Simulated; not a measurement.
# NbGa3: response to strain

NbGa3 is deformed so: zz strain of +2 %. What stress and forces result, by LAPW, PAW and all-electron datasets made for the crystal?

Program: an electronic-structure code. Level of theory: DFT LDA, scalar-relativistic. These are calculated values, not measurements.

## (1) Starting point

Symmetry: I4/mmm, No. 139, tetragonal system. Conventional cell: a = 3.793 Å, b = 3.793 Å, c = 8.705 Å, α = 90.00°, β = 90.00°, γ = 90.00°. Around Nb (site symmetry 4/mmm) lie 12 Ga at 2.68 to 2.89 Å. Around Ga (site symmetry 4/mmm) lie 4 Nb at 2.68 Å and 8 Ga at 2.89 Å. Ga (site symmetry -4m2) has 8 Ga at 2.68 to 2.89 Å and 4 Nb at 2.89 Å in its first shell of neighbours.

As a file:

```cif
data_structure
_symmetry_space_group_name_H-M 'P 1'
_symmetry_Int_Tables_number 1
_cell_length_a 5.1125
_cell_length_b 5.1125
_cell_length_c 5.1125
_cell_angle_alpha 136.451
_cell_angle_beta 136.451
_cell_angle_gamma 63.284
_cell_volume 62.62
loop_
_atom_site_label
_atom_site_type_symbol
_atom_site_fract_x
_atom_site_fract_y
_atom_site_fract_z
_atom_site_occupancy
Nb1 Nb 0.00000 0.00000 0.00000 1
Ga1 Ga 0.50000 0.50000 0.00000 1
Ga2 Ga 0.75000 0.25000 0.50000 1
Ga3 Ga 0.25000 0.75000 0.50000 1
```

Atoms are numbered in the order of the input: Nb1, Ga2, Ga3, Ga4.

## (2) After the deformation

Space group I4/mmm before, I4/mmm after.

## (3) All-electron LAPW

File input.yaml:

```yaml
crystal:
  lattice:
    - [-1.8965, 1.8965, 4.439499]
    - [1.8965, -1.8965, 4.439499]
    - [1.8965, 1.8965, -4.439499]
  atoms:
    - { symbol: Nb, position: [0.0, 0.0, 0.0] }
    - { symbol: Ga, position: [0.5, 0.5, 0.0] }
    - { symbol: Ga, position: [0.75, 0.25, 0.5] }
    - { symbol: Ga, position: [0.25, 0.75, 0.5] }
kpoints:
  mp_grid: { grid: [14, 14, 14] }
  band_path:
    path:
      - [0.0, 0.0, 0.0]
      - [0.0, 0.0, 0.5]
      - [0.25, 0.25, 0.25]
      - [0.0, 0.5, 0.0]
      - [0.0, 0.0, 0.0]
      - [0.5, 0.5, -0.5]
      - [0.2956223632, 0.7043776368, -0.2956223632]
      - [-0.2956223632, 0.2956223632, 0.2956223632]
      - [0.0, 0.0, 0.0]
    npoints: 5
scf:
  occupations: { method: fermi_dirac, width: 0.05 }
hamiltonian:
  xc: lda
  pseudopotentials: { kind: all_electron, lapw: { basis_error: 0.0005 } }
output:
  forces: true
  stress: true
  eigenvalues: true
```

Started as:

```sh
$ dft run input.yaml --threads 1 --pin off --max-ram 4096MiB --backend cpu --events-out ev --progress --plain --runs-dir out
```

Standard output:

```text
LAPW: plane waves up to 8.553 Å⁻¹, error target 5.0e-4 eV per atom; small_component_spin mean_spin; Ga in spheres of 1.341 Å, 21 of its electrons in bands, Dirac shells []; Nb in spheres of 1.341 Å, 31 of its electrons in bands, Dirac shells []
Engine: dft
Pseudopotentials: kind: all_electron
Pseudopotential: Nb, LAPW, valence charge 31, Koelling and Harmon's equation, gaussian nucleus
Pseudopotential: Ga, LAPW, valence charge 21, Koelling and Harmon's equation, gaussian nucleus
Functional definition: SPW92
  exchange = slater_x
  correlation = pw_c
Crystal: 4 atoms, lattice volume = 63.870 Å³
Basis set: ecut = 278.715229755379 eV, 681 PW (Γ), FFT grids on a1+a3, a2+a3, a3, exchange–correlation at level 2
Bands: 57, of which v1, the nominal top of the filled ones, is band 47 counted from 1 (46 counted from 0)
Symmetry: 16 space group operations
Space group: I4/mmm (ITA 139), of the structure as read, at distance tolerance 4.0e-5 Å
k-points: 244 of 2744
Non-local potential: Nb, projectors of the file, none
Non-local potential: Ga, projectors of the file, none
Initial density: superposition of atomic densities (chi_scale 0.1, normalization cell, long waves kept (reshape's long-wave potential 0.00 eV rms))
Initial wavefunctions: plane waves of lowest kinetic energy (no species holds an atomic orbital)
Functional: x = slater, c = lda
iter 1 solved again at ethr=1.22e-3 eV; its pass at ethr=1.00e-1 eV (dr2=1.15e0 eV) is discarded
SCF iter   1: F=—  HF=-262310.129285 eV  |F-HF|=—  |Δ(HF+E_count)|=         —  Δρ=3.61e-2  dr2=1.15e0  ethr=1.22e-3  ⟨swp⟩=2.0  Hψ=86626  notcnv=0
preconditioner: auto → Kerker (q_TF=auto, 2.910 Å⁻¹)  [metal: Δε(μ)=0.019 eV  Ē_g=18.240 eV  σ=0.050 eV  W_gap=0.09  n_scr=32 (ndim 8)  ℏωp=32.9 eV  f_vac=0.000  D(μ)=1.00/eV (n_scr^D=2)]
SCF iter   2: F=—  HF=-262309.379947 eV  |F-HF|=—  |Δ(HF+E_count)|=   7.49e-1  Δρ=1.39e-2  dr2=1.26e-1  ethr=1.22e-3  ⟨swp⟩=2.1  Hψ=42225  notcnv=0  defer=1
SCF iter   3: F=—  HF=-262309.323596 eV  |F-HF|=—  |Δ(HF+E_count)|=   5.64e-2  Δρ=1.13e-2  dr2=8.36e-2  ethr=1.34e-4  ⟨swp⟩=2.0  Hψ=40357  notcnv=0
SCF iter   4: F=—  HF=-262309.313613 eV  |F-HF|=—  |Δ(HF+E_count)|=         —  Δρ=6.00e-3  dr2=3.02e-2  ethr=8.89e-5  ⟨swp⟩=2.0  Hψ=40444  notcnv=0
the basis was enlarged: its passes take 451.3 KiB over the memory plan, 1 of 1 planned eigensolver slots
SCF iter   5: F=—  HF=-262309.302157 eV  |F-HF|=—  |Δ(HF+E_count)|=   1.15e-2  Δρ=2.80e-3  dr2=6.14e-3  ethr=3.21e-5  ⟨swp⟩=2.0  Hψ=39655  notcnv=0
SCF iter   6: F=—  HF=-262309.301949 eV  |F-HF|=—  |Δ(HF+E_count)|=   2.08e-4  Δρ=8.37e-4  dr2=6.87e-4  ethr=6.54e-6  ⟨swp⟩=2.0  Hψ=40090  notcnv=0
iter 7 solved again at ethr=3.99e-8 eV; its pass at ethr=7.31e-7 eV (dr2=3.75e-5 eV) is discarded
SCF iter   7: F=—  HF=-262309.301859 eV  |F-HF|=—  |Δ(HF+E_count)|=   9.09e-5  Δρ=2.30e-4  dr2=3.75e-5  ethr=3.99e-8  ⟨swp⟩=2.0  Hψ=68470  notcnv=0
SCF iter   8: F=—  HF=-262309.301860 eV  |F-HF|=—  |Δ(HF+E_count)|=   1.97e-6  Δρ=1.09e-4  dr2=1.16e-5  ethr=3.99e-8  ⟨swp⟩=2.0  Hψ=40091  notcnv=0
SCF iter   9: F=—  HF=-262309.301853 eV  |F-HF|=—  |Δ(HF+E_count)|=   7.19e-6  Δρ=4.97e-5  dr2=3.29e-6  ethr=1.23e-8  ⟨swp⟩=2.0  Hψ=40091  notcnv=0
SCF iter  10: F=—  HF=-262309.301853 eV  |F-HF|=—  |Δ(HF+E_count)|=   6.37e-7  Δρ=2.00e-5  dr2=3.66e-7  ethr=3.50e-9  ⟨swp⟩=2.0  Hψ=40091  notcnv=0
SCF iter  11: F=-262309.301853 eV  HF=-262309.301853 eV  |F-HF|=7.80e-9  |Δ(HF+E_count)|=   5.47e-8  Δρ=4.01e-6  dr2=8.27e-9  ethr=3.90e-10  ⟨swp⟩=2.0  Hψ=40091  notcnv=0
SCF 1 converged in 11 iterations: F = -262309.301853 eV  dr2 = 8.27e-9
NSCF: frozen V_eff on 41 k-points
SCF converged after 11 iterations
Free energy (F): -262309.301853 eV
Harris-Foulkes:  -262309.301853 eV  (|F-HF|=7.80e-9)
Internal energy: -262309.295526 eV  (E = F + TS)
E sigma→0 (E₀):  -262309.298689 eV
Entropy (-TS):   -0.006326 eV (-1.582 meV/atom)
Fermi energy:    16.640771 eV
--- Per-component energies (eV) ---
  E_band       = -6666.822229
  E_kinetic    = 268912.975906
  E_xc         = -9078.462030
  E_electrostatic = -522143.809403  (all electrons and nuclei)
  E_smearing   = -0.006326  (= −TS)
  E_closure    = 0.000000  (closes the sum)
  E_atoms      = -262285.877863  (free atoms, spherical and without spin; not in F)
  Σ components = -262309.301853   (vs F -262309.301853, Δ=0.00e0)
  Basis errors (estimates in eV, not in F): energy 1.3e-4 per atom: plane waves 1.1e-4 (6.0e-5 summed), levels above the bands 8.2e-74, relativity 3.5e-9, radial functions 1.7e-5, core shells 1.3e-10; eigenvalues (radial functions only) 7.0e-7; not estimated: angular momenta, meshes, grids; target (lapw.basis_error) 5.0e-4; muffin-tin radii Ga 1.341 Å, Nb 1.341 Å
--- Forces (eV/Å), atoms counted from 1 ---
  atom   1  Nb     0.00000000    -0.00000000    -0.00000000
  atom   2  Ga     0.00000000     0.00000000    -0.00000000
  atom   3  Ga     0.00000000     0.00000000     0.00000000
  atom   4  Ga    -0.00000000     0.00000000    -0.00000000
  max |Σ_I F_I| component: 1.39e-17 eV/Å
--- Stress (GPa, compression-positive) ---
       -6.700396       0.000000       0.000000
        0.000000      -6.700396      -0.000000
        0.000000      -0.000000      -9.191633
  P = ⅓ Tr σ = -7.5308 GPa (-75.308 kbar)
--- Band table (eV; the first three rows and the last of 244) ---
  k-point 0: bands = ["-417.6853", "-326.3145", "-326.3145", "-326.2783", "-176.5831", "-176.5524", "-176.5389", "-176.5350", "-176.5350", "-126.5354", "-126.4824", "-126.4812", "-77.8051", "-77.7343", "-77.7343", "-77.7147", "-77.7147", "-77.7062", "-77.7062", "-77.6867", "-77.6854", "-38.3640", "-14.5633", "-14.5633", "-14.4226", "1.0666", "1.2029", "1.2030", "1.3338", "1.3338", "1.3464", "1.3632", "1.3671", "1.3671", "1.3936", "1.5914", "1.5960", "1.5960", "1.6416", "1.7985", "4.8634", "11.4297", "13.0817", "14.0616", "14.4121", "14.4121", "16.2671", "17.0230", "18.3791", "18.3791", "19.9288", "20.3303", "20.3575", "20.3575", "22.7081", "24.5714", "25.5107"]
  k-point 1: bands = ["-417.6853", "-326.3145", "-326.3145", "-326.2783", "-176.5831", "-176.5524", "-176.5389", "-176.5350", "-176.5350", "-126.5354", "-126.4824", "-126.4813", "-77.8051", "-77.7343", "-77.7343", "-77.7147", "-77.7143", "-77.7066", "-77.7062", "-77.6867", "-77.6854", "-38.3636", "-14.5679", "-14.5665", "-14.4221", "1.0812", "1.2125", "1.2147", "1.3317", "1.3349", "1.3456", "1.3578", "1.3634", "1.3883", "1.4041", "1.5811", "1.5846", "1.6010", "1.6337", "1.7788", "4.9802", "11.5229", "12.9374", "13.7753", "13.9938", "14.5842", "16.2761", "17.0094", "18.4924", "18.6210", "19.3172", "19.9663", "20.4682", "21.6191", "23.3270", "24.2041", "24.5422"]
  k-point 2: bands = ["-417.6853", "-326.3145", "-326.3145", "-326.2783", "-176.5831", "-176.5524", "-176.5389", "-176.5350", "-176.5350", "-126.5354", "-126.4823", "-126.4813", "-77.8051", "-77.7343", "-77.7343", "-77.7148", "-77.7130", "-77.7079", "-77.7061", "-77.6866", "-77.6855", "-38.3627", "-14.5798", "-14.5754", "-14.4205", "1.1154", "1.2399", "1.2464", "1.3252", "1.3337", "1.3389", "1.3641", "1.3762", "1.4209", "1.4258", "1.5530", "1.5627", "1.5962", "1.6115", "1.7326", "5.3277", "11.7698", "12.6725", "12.8134", "13.8389", "14.8695", "15.0556", "18.1331", "18.6437", "18.7117", "18.8699", "19.8455", "20.9501", "22.5310", "23.0941", "23.8436", "25.1577"]
  k-point 243: bands = ["-417.6853", "-326.3145", "-326.3145", "-326.2783", "-176.5831", "-176.5524", "-176.5389", "-176.5350", "-176.5350", "-126.5354", "-126.4824", "-126.4812", "-77.8051", "-77.7343", "-77.7343", "-77.7147", "-77.7147", "-77.7062", "-77.7062", "-77.6867", "-77.6854", "-38.3638", "-14.5634", "-14.5634", "-14.4301", "1.0842", "1.1207", "1.1776", "1.1776", "1.2835", "1.2949", "1.3295", "1.3894", "1.5588", "1.5588", "1.5608", "1.5608", "1.6401", "1.6568", "1.7984", "6.4853", "7.4178", "13.3148", "15.1516", "15.1516", "15.4508", "16.7026", "16.7026", "17.0470", "19.3290", "20.9230", "21.2350", "21.3891", "21.4212", "21.4212", "23.6542", "25.7719"]
```

Wall time 3.9 min (1 thread of AMD EPYC 7R43 (Zen 3), shared host); peak memory 2 GiB.

In short: pressure -7.53 GPa; no gap.

## (4) Frozen-core PAW

File input.yaml:

```yaml
crystal:
  lattice:
    - [-1.8965, 1.8965, 4.439499]
    - [1.8965, -1.8965, 4.439499]
    - [1.8965, 1.8965, -4.439499]
  atoms:
    - { symbol: Nb, position: [0.0, 0.0, 0.0] }
    - { symbol: Ga, position: [0.5, 0.5, 0.0] }
    - { symbol: Ga, position: [0.75, 0.25, 0.5] }
    - { symbol: Ga, position: [0.25, 0.75, 0.5] }
kpoints:
  mp_grid: { grid: [14, 14, 14] }
scf:
  occupations: { method: fermi_dirac, width: 0.05 }
hamiltonian:
  xc: lda
  pseudopotentials: { kind: paw }
output:
  forces: true
  stress: true
  eigenvalues: true
  efg: { contact_densities: true }
```

Started as:

```sh
$ dft run input.yaml --threads 1 --pin off --max-ram 4096MiB --backend cpu --events-out ev --progress --plain --runs-dir out
```

Standard output:

```text
Nb: output.efg is read without spin–orbit coupling, which moves field gradients at and beside such atoms by some per cent and up to a factor of two; PAW files take it under magnetization.noncollinear and magnetization.spin_orbit
Engine: dft
Pseudopotentials: kind: paw
Pseudopotential: Nb, paw, valence charge 13, recommended cutoff 420 eV (normal)
Pseudopotential: Ga, paw, valence charge 13, recommended cutoff 420 eV (normal)
Functional definition: SPW92
  exchange = slater_x
  correlation = pw_c
Crystal: 4 atoms, lattice volume = 63.870 Å³
Basis set: ecut = 420 eV, 1267 PW (Γ)
Bands: 32, of which v1, the nominal top of the filled ones, is band 26 counted from 1 (25 counted from 0)
Symmetry: 16 space group operations
Space group: I4/mmm (ITA 139), of the structure as read, at distance tolerance 4.0e-5 Å
k-points: 244 of 2744
Non-local potential: Nb, projectors of the file, l = 0: 3, l = 1: 2, l = 2: 2, l = 3: 1
Non-local potential: Ga, projectors of the file, l = 0: 2, l = 1: 2, l = 2: 3, l = 3: 1
PAW form: soft (Blöchl's): semilocal exchange-correlation on the pseudo side does not see the compensation charge
PAW frozen core: Nb, regenerated for the run's functional, and the local potential with it (the file was generated under x = pbe(κ = 0.804, μ = 0.2195149727645171), c = pbe(β = 0.06672455060314922))
PAW frozen core: Ga, regenerated for the run's functional, and the local potential with it (the file was generated under x = pbe(κ = 0.804, μ = 0.2195149727645171), c = pbe(β = 0.06672455060314922))
PAW one-centre angular grid: Nb, 590 points (default); XC on 64 Gauss nodes
PAW one-centre angular grid: Ga, 590 points (default); XC on 64 Gauss nodes
Initial density: superposition of atomic densities (neutral atoms: chi_scale 0, normalization atom), corrected by the library's trained network
Initial wavefunctions: pseudopotential atomic-orbital guess
Functional: x = slater, c = lda
SCF iter   1: F=—  HF=-15564.918021 eV  |F-HF|=—  |Δ(HF+E_count)|=         —  Δρ=6.60e-3  dr2=1.07e-2  ethr=1.77e-3  ⟨swp⟩=6.0  Hψ=33914  notcnv=0
preconditioner: auto → Kerker (q_TF=auto, 2.636 Å⁻¹)  [metal: Δε(μ)=0.007 eV  Ē_g=16.703 eV  σ=0.050 eV  W_gap=0.04  n_scr=14 (ndim 8)  ℏωp=32.9 eV  f_vac=0.000  D(μ)=0.77/eV (n_scr^D=2)]
SCF iter   2: F=—  HF=-15564.915445 eV  |F-HF|=—  |Δ(HF+E_count)|=   2.58e-3  Δρ=3.03e-3  dr2=3.08e-3  ethr=2.06e-5  ⟨swp⟩=2.0  Hψ=15567  notcnv=0  defer=45
SCF iter   3: F=—  HF=-15564.914897 eV  |F-HF|=—  |Δ(HF+E_count)|=   5.48e-4  Δρ=1.72e-3  dr2=1.06e-3  ethr=5.93e-6  ⟨swp⟩=2.0  Hψ=12893  notcnv=0  defer=45
SCF iter   4: F=—  HF=-15564.914671 eV  |F-HF|=—  |Δ(HF+E_count)|=   2.26e-4  Δρ=2.59e-4  dr2=4.80e-5  ethr=2.03e-6  ⟨swp⟩=2.8  Hψ=13911  notcnv=0  defer=46
SCF iter   5: F=—  HF=-15564.914652 eV  |F-HF|=—  |Δ(HF+E_count)|=   1.90e-5  Δρ=4.53e-5  dr2=1.37e-6  ethr=9.23e-8  ⟨swp⟩=2.0  Hψ=12563  notcnv=0  defer=46
SCF iter   6: F=—  HF=-15564.914652 eV  |F-HF|=—  |Δ(HF+E_count)|=   1.30e-7  Δρ=1.53e-5  dr2=2.18e-7  ethr=2.64e-9  ⟨swp⟩=2.0  Hψ=12949  notcnv=0  defer=46
SCF iter   7: F=-15564.914652 eV  HF=-15564.914652 eV  |F-HF|=1.17e-8  |Δ(HF+E_count)|=   4.96e-8  Δρ=5.00e-6  dr2=1.92e-8  ethr=1.92e-10  ⟨swp⟩=5.4  Hψ=29248  notcnv=0
SCF 1 converged in 7 iterations: F = -15564.914652 eV  dr2 = 1.92e-8
SCF converged after 7 iterations
Free energy (F): -15564.914652 eV
Harris-Foulkes:  -15564.914652 eV  (|F-HF|=1.17e-8)
Internal energy: -15564.908330 eV  (E = F + TS)
E sigma→0 (E₀):  -15564.911491 eV
Entropy (-TS):   -0.006322 eV (-1.581 meV/atom)
Fermi energy:    14.203478 eV
--- Per-component energies (eV) ---
  E_band       = -77.449620
  E_kinetic    = 744.866842
  E_local      = -5625.245765  (includes V_loc(G=0)·N_el)
  E_nonlocal   = 1401.520512
  E_hartree    = 2569.384537
  E_xc         = -383.275134
  E_vxc        = -391.478728  (∫ρ·V_xc dr)
  E_paw        = -8699.843543  (= ΣΔE_a)
  E_vpaw       = -1345.888333  (= ΣTr[D̂ρ^β])
  E_aug_tail   = -0.000376  (compensation charges beyond the density's cutoff)
  E_ewald      = -5577.926538
  E_core_change = 5.611134  (= ΣΔE_core)
  E_smearing   = -0.006322  (= −TS)
  E_closure    = 0.000000  (closes the sum)
  Σ components = -15564.914652   (vs F -15564.914652, Δ=0.00e0)
--- Forces (eV/Å), atoms counted from 1 ---
  atom   1  Nb    -0.00000000     0.00000000     0.00000000
  atom   2  Ga     0.00000000    -0.00000000     0.00000000
  atom   3  Ga     0.00000000    -0.00000000     0.00000000
  atom   4  Ga    -0.00000000    -0.00000000    -0.00000000
  max |Σ_I F_I| component: 4.86e-17 eV/Å
--- Stress (GPa, compression-positive) ---
       -6.732771       0.000000       0.000000
        0.000000      -6.732771       0.000000
        0.000000       0.000000      -9.223292
  P = ⅓ Tr σ = -7.5629 GPa (-75.629 kbar)
--- PAW observables at the nuclei: V_zz in 10²¹ V/m², potentials from the cell's mean, atoms counted from 1 ---
  atom   1  Nb V_zz =    -5.301204   η = 0.0000   by run symmetry: allowed
            electrostatic potential = -6141.052742 V   contact ρ = 538553.673734 e/Å³
  atom   2  Ga V_zz =   +12.384543   η = 0.0000   by run symmetry: allowed
            electrostatic potential = -4137.916991 V   contact ρ = 186484.382838 e/Å³
  atom   3  Ga V_zz =    -2.108386   η = 0.0000   by run symmetry: allowed
            electrostatic potential = -4137.878435 V   contact ρ = 186469.838491 e/Å³
  atom   4  Ga V_zz =    -2.108386   η = 0.0000   by run symmetry: allowed
            electrostatic potential = -4137.878435 V   contact ρ = 186469.838491 e/Å³
--- Band table (eV; the first three rows and the last of 244) ---
  k-point 0: bands = ["-40.8068", "-17.0096", "-17.0096", "-16.8668", "-1.3881", "-1.2522", "-1.2505", "-1.1197", "-1.1197", "-1.1024", "-1.0866", "-1.0866", "-1.0850", "-1.0609", "-0.8620", "-0.8581", "-0.8581", "-0.8146", "-0.6581", "2.4294", "8.9958", "10.6432", "11.6246", "11.9746", "11.9746", "13.8344", "14.5849", "15.9421", "15.9421", "17.4920", "17.8900", "17.9188"]
  k-point 1: bands = ["-40.8064", "-17.0141", "-17.0128", "-16.8663", "-1.3736", "-1.2410", "-1.2405", "-1.1218", "-1.1186", "-1.1052", "-1.0926", "-1.0882", "-1.0633", "-1.0504", "-0.8724", "-0.8695", "-0.8529", "-0.8225", "-0.6777", "2.5462", "9.0890", "10.4991", "11.3389", "11.5568", "12.1464", "13.8387", "14.5755", "16.0553", "16.1837", "16.8781", "17.5293", "18.0295"]
  k-point 2: bands = ["-40.8055", "-17.0259", "-17.0216", "-16.8647", "-1.3392", "-1.2141", "-1.2089", "-1.1282", "-1.1184", "-1.1147", "-1.0859", "-1.0740", "-1.0335", "-1.0262", "-0.9010", "-0.8909", "-0.8580", "-0.8446", "-0.7236", "2.8933", "9.3360", "10.2342", "10.3778", "11.4019", "12.4315", "12.6188", "15.6980", "16.2051", "16.2741", "16.4326", "17.4086", "18.5116"]
  k-point 243: bands = ["-40.8066", "-17.0097", "-17.0097", "-16.8741", "-1.3710", "-1.3343", "-1.2755", "-1.2755", "-1.1654", "-1.1578", "-1.1188", "-1.0660", "-0.8951", "-0.8951", "-0.8933", "-0.8933", "-0.8161", "-0.7957", "-0.6581", "4.0503", "4.9825", "10.8792", "12.7139", "12.7139", "13.0142", "14.2652", "14.2652", "14.6091", "16.8939", "18.4837", "18.7990", "18.9512"]
```

It took 19 s on 1 thread of AMD EPYC 7R43 (Zen 3), shared host; peak memory 0.71 GiB.

In short: pressure -7.56 GPa; no gap; Vzz Nb1 -5.30 (η = 0.00), Ga2 12.38 (η = 0.00), Ga3 -2.11 (η = 0.00) (10²¹ V/m²).

[end of part 1 of 2]
